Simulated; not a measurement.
# LiSe+ (triplet): trial inputs and their diagnosis at distance Se1–Li2 = 5.581 Å

3 inputs are run for LiSe+ (triplet) as typed; the log has to tell whether the result can be used and what must change.

Program: an electronic-structure code, Gaussian basis. Level of theory: the settings change from run to run. These are calculated values, not measurements.

73 further runs of the same task are left out: 55 for a known fault of the program, 12 that didn't finish, 6 set aside as unsound or not needed.

### 1 The system

The geometry derives from a PBE0/def2-TZVP stationary point (not a proven minimum). One bond is set to the value named and the two fragments are kept rigid. No spin-orbit coupling is included. The filled d shell of Se may be among the frozen orbitals whatever the setting's name suggests; the logs give the count.

2 atoms, charge 1, spin multiplicity 3.

Atoms are counted from 1 here; the program's logs count them from 0.

No contacts short enough for the rule that draws bonds.

### 2 Try 1

The input, in.yaml:

```yaml
crystal:
  periodic: [false, false, false]
  atoms:
    - {symbol: Se, position_ang: [0.000000, 0.000000, 0.000000]}
    - {symbol: Li, position_ang: [0.000000, 0.000000, 5.581000]}
basis:
  gaussian: {orbitals: cc-pVDZ}
total_charge: 1
magnetization: {spin_polarized: false, initial_magnetization: 2}
hamiltonian: {xc: pbe0}
correlation: {active_space: {window: {electrons: 4, orbitals: 4}}}
accuracy: high
scf: {lower_state_search: light}
```

On the command line:

```console
$ dft run in.yaml --threads 1 --pin off --events-out ev --progress --plain --max-ram 2393MiB
```

Output:

```text
Error: invalid value for `correlation.active_space`: it starts from restricted Hartree–Fock orbitals; set hamiltonian.xc: hf without magnetization.spin_polarized
```

Run time: 0.03 s. Hardware: 1 thread of Arm Neoverse V1, shared host.

Diagnosis: The run was refused. An active space is asked on a functional's orbitals. To mend it, start from Hartree-Fock.

### 3 Try 2

The input, in.yaml:

```yaml
crystal:
  periodic: [false, false, false]
  atoms:
    - {symbol: Se, position_ang: [0.000000, 0.000000, 0.000000]}
    - {symbol: Li, position_ang: [0.000000, 0.000000, 5.581000]}
basis:
  gaussian: {orbitals: STO-3G}
total_charge: 1
magnetization: {spin_polarized: false, initial_magnetization: 2}
correlation: {method: ccsdt, electrons: outside_noble_gas}
multiplicity: 3
```

The command is unchanged.

Output:

```text
Error: YAML parse error: error: line 11 column 1: unknown field `multiplicity`, expected one of crystal, accuracy, basis, kpoints, hamiltonian, magnetization, projection, total_charge, correlation, batch, efield, external_charges, scf, relax, neb, saddle, md, ramp, phonons, dielectric, real_time, elastic, magnetic_configurations, gw, evaluate, workflow, output, checkpoint, execution
  --> <input>:11:1
   |
 9 | magnetization: {spin_polarized: false, initial_magnetization: 2}
10 | correlation: {method: ccsdt, electrons: outside_noble_gas}
11 | multiplicity: 3
   | ^ unknown field `multiplicity`, expected one of crystal, accuracy, basis, kpoints, hamiltonian, magnetization, projection, total_charge, correlation, batch, efield, external_charges, scf, relax, neb, saddle, md, ramp, phonons, dielectric, real_time, elastic, magnetic_configurations, gw, evaluate, workflow, output, checkpoint, execution
```

Wall time 0.03 s (1 thread of Arm Neoverse V1, shared host).

What is wrong: The run was refused. The input holds a key that the program doesn't read here. To mend it, remove it or spell it as the reference does.

### 4 Try 3

The input, in.yaml:

```yaml
crystal:
  periodic: [false, false, false]
  atoms:
    - {symbol: Se, position_ang: [0.300000, 0.050000, 5.631000]}
    - {symbol: Li, position_ang: [0.000000, 0.000000, 5.581000]}
basis:
  gaussian: {orbitals: cc-pVDZ}
total_charge: 1
magnetization: {spin_polarized: false, initial_magnetization: 2}
correlation: {active_space: {window: {electrons: 2, orbitals: 5}, fixed_orbitals: true, states: [{multiplicity: 3, weights: [1, 0.5]}]}}
```

The command is unchanged.

Output:

```text
Functional definition: HF
  name "HF"
  cite "Fock, Z. Phys. 61, 126 (1930) doi:10.1007/BF01340294"
  parent pbe
  exchange = exact_x
  correlation = 0
697 factors; integrals over basis functions are off by at most 5.0e-8 eV
mean field evaluation 1: about -64558.9485 eV, gradient 6.8e1 eV
mean field evaluation 2: about -64559.1435 eV, gradient 6.8e1 eV
mean field evaluation 4: about -64564.8986 eV, gradient 9.1e-1 eV
mean field evaluation 8: about -64564.9153 eV, gradient 2.3e-1 eV
mean field evaluation 16: about -64564.9197 eV, gradient 9.4e-7 eV
mean field evaluation 32: about -64564.9197 eV, gradient 2.4e-6 eV
mean field -64564.91974202 eV, -2372.7170368448 hartree, gradient 1.8e-6 eV, S^2 2.000000; 3 other end points of the search recorded, 0 dependent functions left out
reference -64564.91974202 eV, -2372.7170368448 hartree; 19, 17 occupied and 22, 24 virtual orbitals, 697 factors
state -64564.92026292 eV, -2372.7170559874 hartree
state -64561.42192340 eV, -2372.5884943815 hartree
Total energy: -64563.75414975 eV, -2372.6742021188 hartree
```

It took 1.1 s on 1 thread of Arm Neoverse V1, shared host.

What is wrong: The run converged, which proves nothing about the input. One atom lies on top of another. The shortest distance is 0.31 Å, against 5.58 Å in the geometry of step 1. Its energy belongs to another geometry. Cure: restore its position.

### 5 How the runs ended

```
try                 level      ended                                                     cause    time
  1   CASSCF(4,4)/cc-pVDZ    refused       an active space is asked on a functional's orbitals  0.03 s
  2  CCSDT on ROHF/STO-3G    refused  the input holds a key that the program doesn't read here  0.03 s
  3    CASCI(2,5)/cc-pVDZ  converged                           one atom lies on top of another   1.1 s
```

2 refused, 1 converged. The input that converges on a wrong geometry or spin is the dangerous one: no error points at it, so geometry and ⟨S²⟩ have to be checked.
